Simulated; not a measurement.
# TaCo3: equation of state with PBEsol

Crystal: TaCo3.

```
Ta Co
1.0
     3.67000    0.00000    0.00000
     0.00000    3.67000    0.00000
     0.00000    0.00000    3.67000
Ta Co
1 3
Cartesian
  0.0000 0.0000 0.0000
  1.8350 1.8350 0.0000
  1.8350 0.0000 1.8350
  0.0000 1.8350 1.8350
```

* Program: an electronic-structure code
* Task: equation of state
* Functional: PBEsol
* Potentials or basis: all-electron LAPW, scalar-relativistic
* Basis error allowed: 0.001 eV/atom
* k mesh: 7 × 7 × 7
* Occupations: fermi-dirac, width 0.05 eV
* Spin: collinear spin, ferromagnetic start
* Starting moments: [0.0, 2.0, 2.0, 2.0] μB

```json
{
 "Equilibrium volume": "11.58 Å³/atom (rough: see the caveat)",
 "Bulk modulus": "318 GPa (rough)"
}
```

Energy against volume, from the lowest point:
```
volume (Å³/atom)  energy (meV/atom)
          11.616               0.00
          11.863               6.35
          12.111              20.48
          12.358              41.55
          12.605              68.77
          12.852              98.20
          13.099             132.35
```

All runs of the series together: 4.9 min on 4 threads of Arm Neoverse V2 (shared host).

Caveat: the fit is doubtful: noisy points or a state that changes with volume; the minimum lies near or beyond the end of the volumes run; the starting moments weren't kept. The run has no spin-orbit coupling, so splittings on Ta are missing.
